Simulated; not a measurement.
# CH2F2SSi: single points with varied inputs

How do the results and run time of CH2F2SSi respond when the settings are drawn wide?

The runs use an electronic-structure code, Gaussian basis; the settings change from run to run.

## 1. The molecule

The structure was relaxed beforehand with PBE0-D4 in a triple-zeta def2 set.

SMILES `F[C@H]1S[Si@@H]1F`, 7 atoms, charge 0, spin multiplicity 1.

Atoms are counted from 1 here; the program's logs count them from 0.

Bond lengths: F1–C2 1.362 Å, C2–S3 1.869 Å, C2–Si4 1.840 Å, C2–H6 1.087 Å, S3–Si4 2.066 Å, Si4–F5 1.587 Å, Si4–H7 1.470 Å. Angles: F1–C2–S3 114.2°, F1–C2–Si4 121.0°, F1–C2–H6 110.1°, S3–C2–Si4 67.7°, S3–C2–H6 111.7°, Si4–C2–H6 123.9°, C2–S3–Si4 55.5°, C2–Si4–S3 56.8°, C2–Si4–F5 120.7°, C2–Si4–H7 121.9°, S3–Si4–F5 120.1°, S3–Si4–H7 121.3°, F5–Si4–H7 108.3°.

## 2. revPBE0/def2-TZVP

This run has density fitting with cc-pVTZ-jkfit, finite nuclei, D3(BJ) with three-body dispersion.

Contents of in.yaml:

```yaml
crystal:
  periodic: [false, false, false]
  atoms:
    - {symbol: F, position_ang: [-0.419835, -1.554703, 1.199125]}
    - {symbol: C, position_ang: [-0.287619, -0.245855, 0.844571]}
    - {symbol: S, position_ang: [1.482468, 0.342202, 0.732887]}
    - {symbol: Si, position_ang: [0.183675, 0.227489, -0.869395]}
    - {symbol: F, position_ang: [-0.383993, 1.554743, -1.529335]}
    - {symbol: H, position_ang: [-0.879138, 0.382361, 1.505669]}
    - {symbol: H, position_ang: [0.365743, -0.774236, -1.929323]}
basis:
  gaussian: {orbitals: def2-TZVP, fitting: {mean_field: cc-pVTZ-jkfit}, nuclear_model: gaussian}
hamiltonian: {xc: {name: revPBE0}, dispersion: d3bjatm}
```

Started as:

```sh
dft run in.yaml --threads 2 --pin off --events-out ev --progress --plain --max-ram 4352MiB
```

What it wrote:

```text
Functional definition: revPBE0
  name "revPBE0"
  cite "Zhang & Yang, Phys. Rev. Lett. 80, 890 (1998) doi:10.1103/PhysRevLett.80.890"
  cite "Adamo & Barone, J. Chem. Phys. 110, 6158 (1999) doi:10.1063/1.478522"
  cite "Perdew, Burke & Ernzerhof, Phys. Rev. Lett. 77, 3865 (1996) doi:10.1103/PhysRevLett.77.3865"
  parameter a = 0.25
  parameter kappa = 1.245
  parameter beta = 0.06672455060314922
  exchange = (1 - a)*pbe_x(kappa = kappa, mu = beta*pi^2/3) + a*exact_x
  correlation = pbe_c(beta = beta)
539 factors; integrals over basis functions are off by at most 8.4e-1 eV
mean field evaluation 1: about -25211.5123 eV, gradient 4.2e1 eV
mean field evaluation 2: about -25208.6142 eV, gradient 5.9e1 eV
mean field evaluation 4: about -25214.6444 eV, gradient 1.9e0 eV
mean field evaluation 8: about -25214.6513 eV, gradient 2.3e-2 eV
mean field evaluation 16: about -25214.6513 eV, gradient 1.7e-5 eV
mean field -25214.65126681 eV, -926.6213429507 hartree, gradient 1.7e-5 eV, S^2 0.000000; 0 other end points of the search recorded, 0 dependent functions left out
reference -25214.65129835 eV, -926.6213441098 hartree; 28, 28 occupied and 151, 151 virtual orbitals, 539 factors
Total energy: -25215.00161692 eV, -926.6342180798 hartree
```

Wall time 2.5 s (2 threads of Arm Neoverse V1, shared host).

## 3. wB97X/6-31G

This run has charge -1, multiplicity 2, density fitting with def2-universal-jkfit.

in.yaml: that of step 2 with these lines changed.

```diff
@@ -11,3 +11,6 @@
 basis:
-  gaussian: {orbitals: def2-TZVP, fitting: {mean_field: cc-pVTZ-jkfit}, nuclear_model: gaussian}
-hamiltonian: {xc: {name: revPBE0}, dispersion: d3bjatm}
+  gaussian: {orbitals: 6-31G, fitting: {mean_field: def2-universal-jkfit}}
+total_charge: -1
+magnetization: {spin_polarized: true, initial_magnetization: 1}
+hamiltonian: {xc: {name: wB97X}}
+output: {forces: true}
```

The command is unchanged.

What it wrote:

```text
Functional definition: wB97X
  name "wB97X"
  cite "Chai & Head-Gordon, J. Chem. Phys. 128, 084106 (2008) doi:10.1063/1.2834918"
  cite "Becke, J. Chem. Phys. 107, 8554 (1997) doi:10.1063/1.475007"
  parameter omega = 0.3/bohr
  parameter cx = 0.157706
  parameter cx1 = 0.726479
  parameter cx2 = 1.04760
  parameter cx3 = -5.70635
  parameter cx4 = 13.2794
  parameter css1 = -4.33879
  parameter css2 = 18.2308
  parameter css3 = -31.7430
  parameter css4 = 17.2901
  parameter cos1 = 2.37031
  parameter cos2 = -11.3995
  parameter cos3 = 6.58405
  parameter cos4 = -3.78132
  # The coefficients of nought are those of the uniform gas.
  exchange = spin_sum(e_x_unif_sr(omega)*poly(b97_u_x, 1 - cx, cx1, cx2, cx3, cx4)) + cx*exact_x_sr(omega)
      + exact_x_lr(omega)
  correlation = spin_sum(e_c_pw_same_spin*poly(b97_u_same, 1, css1, css2, css3, css4))
      + integral(e_c_pw_opposite_spin*poly(b97_u_opposite, 1, cos1, cos2, cos3, cos4))
521 factors; integrals over basis functions are off by at most 7.2e-2 eV
521 factors; integrals over basis functions are off by at most 3.2e-7 eV
mean field evaluation 1: about -25206.4270 eV, gradient 1.6e1 eV
mean field evaluation 2: about -25207.3348 eV, gradient 1.4e1 eV
mean field evaluation 4: about -25208.2873 eV, gradient 1.1e0 eV
mean field evaluation 8: about -25208.3317 eV, gradient 2.8e-1 eV
mean field evaluation 16: about -25208.4123 eV, gradient 9.3e-2 eV
mean field evaluation 32: about -25207.8832 eV, gradient 3.6e0 eV
mean field -25208.41754191 eV, -926.3922577862 hartree, gradient 1.4e-5 eV, S^2 0.752693; 4 other end points of the search recorded, 0 dependent functions left out
the calculation of the forces begins
reference -25208.41752386 eV, -926.3922571226 hartree; 29, 28 occupied and 28, 29 virtual orbitals, 521 factors
Total energy: -25208.41752386 eV, -926.3922571226 hartree
Atom 0 at    -0.419835    -1.554703     1.199125 Å, force    -0.482107    -2.497375     0.542756 eV/Å
Atom 1 at    -0.287619    -0.245855     0.844571 Å, force    -0.427755     2.509006     0.101777 eV/Å
Atom 2 at     1.482468     0.342202     0.732887 Å, force     4.097396    -0.251891     5.677678 eV/Å
Atom 3 at     0.183675     0.227489    -0.869395 Å, force     1.795853    -2.952450    -3.676197 eV/Å
Atom 4 at    -0.383993     1.554743    -1.529335 Å, force    -3.903946     4.440889    -2.310658 eV/Å
Atom 5 at    -0.879138     0.382361     1.505669 Å, force    -0.087886    -0.064649    -0.003342 eV/Å
Atom 6 at     0.365743    -0.774236    -1.929323 Å, force    -0.991555    -1.183530    -0.332014 eV/Å
Dipole moment:    -0.532359    -0.197172     0.203007 e Å
```

It took 10 s on 2 threads of Arm Neoverse V1, shared host.

Largest force 7.006 eV/Å, ⟨S²⟩ 0.753.

## 4. r2SCAN0/x2c-TZVPPall

Set apart from the defaults: D3(BJ) dispersion, the search for lower states set to full.

in.yaml: that of step 3 with these lines changed.

```diff
@@ -11,6 +11,5 @@
 basis:
-  gaussian: {orbitals: 6-31G, fitting: {mean_field: def2-universal-jkfit}}
-total_charge: -1
-magnetization: {spin_polarized: true, initial_magnetization: 1}
-hamiltonian: {xc: {name: wB97X}}
+  gaussian: {orbitals: x2c-TZVPPall}
+hamiltonian: {xc: {name: r2SCAN0}, dispersion: d3bj}
+scf: {lower_state_search: full}
 output: {forces: true}
```

Same command.

What it wrote:

```text
Warning: the engine holds no damping parameters fitted to this dispersion correction and functional, so the run takes those fitted to r2scan0 beside the three-body term, which d3bj leaves out (hamiltonian.dispersion, under Limitations)
Functional definition: r2SCAN0
  name "r2SCAN0"
  cite "Bursch, Neugebauer, Ehlert & Grimme, J. Chem. Phys. 156, 134105 (2022) doi:10.1063/5.0086040"
  cite "Furness, Kaplan, Ning, Perdew & Sun, J. Phys. Chem. Lett. 11, 8208 (2020) doi:10.1021/acs.jpclett.0c02405"
  cite "Furness, Kaplan, Ning, Perdew & Sun, J. Phys. Chem. Lett. 11, 9248 (2020) doi:10.1021/acs.jpclett.0c03077"
  parent r2scan
  parameter a = 0.25
  parameter k0 = 0.174
  parameter k1 = 0.065
  parameter a1 = 4.9479
  exchange = (1 - a)*r2scan_x(k0 = k0, k1 = k1, a1 = a1) + a*exact_x
  correlation = r2scan_c
1219 factors; their error is unknown
mean field evaluation 1: about -25264.1401 eV, gradient 4.1e1 eV
mean field evaluation 2: about -25262.1460 eV, gradient 5.4e1 eV
mean field evaluation 4: about -25266.9909 eV, gradient 1.7e0 eV
mean field evaluation 8: about -25266.9968 eV, gradient 3.8e-2 eV
mean field evaluation 16: about -25267.0504 eV, gradient 2.1e-4 eV
mean field -25267.05044038 eV, -928.5469770620 hartree, gradient 2.6e-5 eV, S^2 0.000000; 0 other end points of the search recorded, 0 dependent functions left out
the calculation of the forces begins
reference -25267.05044783 eV, -928.5469773358 hartree; 28, 28 occupied and 177, 177 virtual orbitals, 1219 factors
Total energy: -25267.10020537 eV, -928.5488058917 hartree
Relativity: scalar
Atom 0 at    -0.419835    -1.554703     1.199125 Å, force     0.042632     0.173597    -0.049787 eV/Å
Atom 1 at    -0.287619    -0.245855     0.844571 Å, force    -0.099311     0.046999    -0.024291 eV/Å
Atom 2 at     1.482468     0.342202     0.732887 Å, force    -0.116735    -0.027051    -0.094692 eV/Å
Atom 3 at     0.183675     0.227489    -0.869395 Å, force    -0.051867     0.146634    -0.025535 eV/Å
Atom 4 at    -0.383993     1.554743    -1.529335 Å, force     0.134150    -0.322809     0.172208 eV/Å
Atom 5 at    -0.879138     0.382361     1.505669 Å, force     0.119014    -0.131756    -0.104298 eV/Å
Atom 6 at     0.365743    -0.774236    -1.929323 Å, force    -0.027882     0.114386     0.126394 eV/Å
Dipole moment:    -0.103074     0.049337    -0.157579 e Å
```

Wall time 11 s (2 threads of Arm Neoverse V1, shared host); peak memory 0.55 GiB.

Largest force 0.390 eV/Å, dipole 0.93 D.

## 5. B3LYP5/ANO-RCC-VTZP

in.yaml: that of step 4 with these lines changed.

```diff
@@ -11,5 +11,4 @@
 basis:
-  gaussian: {orbitals: x2c-TZVPPall}
-hamiltonian: {xc: {name: r2SCAN0}, dispersion: d3bj}
-scf: {lower_state_search: full}
+  gaussian: {orbitals: ANO-RCC-VTZP}
+hamiltonian: {xc: {name: B3LYP5}}
 output: {forces: true}
```

Same command.

What it wrote:

```text
Functional definition: B3LYP5
  name "B3LYP5"
  cite "Stephens, Devlin, Chabalowski & Frisch, J. Phys. Chem. 98, 11623 (1994) doi:10.1021/j100096a001"
  cite "Becke, Phys. Rev. A 38, 3098 (1988) doi:10.1103/PhysRevA.38.3098"
  cite "Lee, Yang & Parr, Phys. Rev. B 37, 785 (1988) doi:10.1103/PhysRevB.37.785"
  cite "Vosko, Wilk & Nusair, Can. J. Phys. 58, 1200 (1980) doi:10.1139/p80-159"
  parameter a0 = 0.2
  parameter ax = 0.72
  parameter ac = 0.81
  exchange = (1 - a0 - ax)*slater_x + ax*b88_x + a0*exact_x
  correlation = (1 - ac)*vwn5_c + ac*lyp_c
1453 factors; their error is unknown
mean field evaluation 1: about -25264.0088 eV, gradient 4.8e1 eV
mean field evaluation 2: about -25258.5033 eV, gradient 7.3e1 eV
mean field evaluation 4: about -25268.0445 eV, gradient 2.8e0 eV
mean field evaluation 8: about -25268.0638 eV, gradient 5.8e-2 eV
mean field evaluation 16: about -25268.1977 eV, gradient 8.1e-5 eV
mean field -25268.19773138 eV, -928.5891392286 hartree, gradient 2.2e-5 eV, S^2 0.000000; 0 other end points of the search recorded, 0 dependent functions left out
the calculation of the forces begins
reference -25268.19802382 eV, -928.5891499755 hartree; 28, 28 occupied and 158, 158 virtual orbitals, 1453 factors
Total energy: -25268.19802382 eV, -928.5891499755 hartree
Relativity: scalar
Atom 0 at    -0.419835    -1.554703     1.199125 Å, force    -0.068953    -0.441925     0.138401 eV/Å
Atom 1 at    -0.287619    -0.245855     0.844571 Å, force    -0.324946     0.388957     0.010663 eV/Å
Atom 2 at     1.482468     0.342202     0.732887 Å, force     0.539814     0.137895     0.224197 eV/Å
Atom 3 at     0.183675     0.227489    -0.869395 Å, force     0.027761    -0.489760    -0.168387 eV/Å
Atom 4 at    -0.383993     1.554743    -1.529335 Å, force    -0.184315     0.425127    -0.210736 eV/Å
Atom 5 at    -0.879138     0.382361     1.505669 Å, force     0.029681    -0.080487    -0.043651 eV/Å
Atom 6 at     0.365743    -0.774236    -1.929323 Å, force    -0.019041     0.060193     0.049513 eV/Å
Dipole moment:    -0.085639     0.053283    -0.158514 e Å
```

Run time: 13 s. Hardware: 2 threads of Arm Neoverse V1, shared host; peak memory 0.62 GiB.

Largest force 0.601 eV/Å, dipole 0.90 D.

## 6. revPBE/ANO-RCC-VTZP

Options: charge -1, multiplicity 2.

in.yaml: that of step 5 with these lines changed.

```diff
@@ -12,3 +12,5 @@
   gaussian: {orbitals: ANO-RCC-VTZP}
-hamiltonian: {xc: {name: B3LYP5}}
+total_charge: -1
+magnetization: {spin_polarized: true, initial_magnetization: 1}
+hamiltonian: {xc: {name: revPBE}}
 output: {forces: true}
```

The command is unchanged.

What it wrote:

```text
Functional definition: revPBE
  name "revPBE"
  cite "Zhang & Yang, Phys. Rev. Lett. 80, 890 (1998) doi:10.1103/PhysRevLett.80.890"
  cite "Perdew, Burke & Ernzerhof, Phys. Rev. Lett. 77, 3865 (1996) doi:10.1103/PhysRevLett.77.3865"
  parameter kappa = 1.245
  parameter beta = 0.06672455060314922
  exchange = pbe_x(kappa = kappa, mu = beta*pi^2/3)
  correlation = pbe_c(beta = beta)
1428 factors; their error is unknown
mean field evaluation 1: about -25263.4774 eV, gradient 2.6e1 eV
mean field evaluation 2: about -25254.7413 eV, gradient 5.2e1 eV
mean field evaluation 4: about -25266.1430 eV, gradient 8.6e0 eV
mean field evaluation 8: about -25266.8015 eV, gradient 4.2e-1 eV
mean field evaluation 16: about -25266.7446 eV, gradient 6.4e-3 eV
mean field evaluation 32: about -25265.9098 eV, gradient 6.1e0 eV
mean field -25266.74463610 eV, -928.5357389620 hartree, gradient 4.6e-6 eV, S^2 0.750551; 10 other end points of the search recorded, 0 dependent functions left out
the calculation of the forces begins
reference -25266.74469749 eV, -928.5357412179 hartree; 29, 28 occupied and 157, 158 virtual orbitals, 1428 factors
Total energy: -25266.74469749 eV, -928.5357412179 hartree
Relativity: scalar
Atom 0 at    -0.419835    -1.554703     1.199125 Å, force    -0.126566    -1.265256     0.359330 eV/Å
Atom 1 at    -0.287619    -0.245855     0.844571 Å, force    -0.629522     0.645002    -0.127868 eV/Å
Atom 2 at     1.482468     0.342202     0.732887 Å, force     1.548363     0.341301     0.735133 eV/Å
Atom 3 at     0.183675     0.227489    -0.869395 Å, force     0.110381    -1.048816     0.329203 eV/Å
Atom 4 at    -0.383993     1.554743    -1.529335 Å, force    -0.710449     1.594044    -0.844586 eV/Å
Atom 5 at    -0.879138     0.382361     1.505669 Å, force    -0.312230     0.289095     0.365723 eV/Å
Atom 6 at     0.365743    -0.774236    -1.929323 Å, force     0.120023    -0.555370    -0.816935 eV/Å
Dipole moment:     0.336122     0.209443    -0.285613 e Å
```

It took 27 s on 2 threads of Arm Neoverse V1, shared host; peak memory 0.5 GiB.

Largest force 1.939 eV/Å, ⟨S²⟩ 0.751.

[end of part 1 of 2]
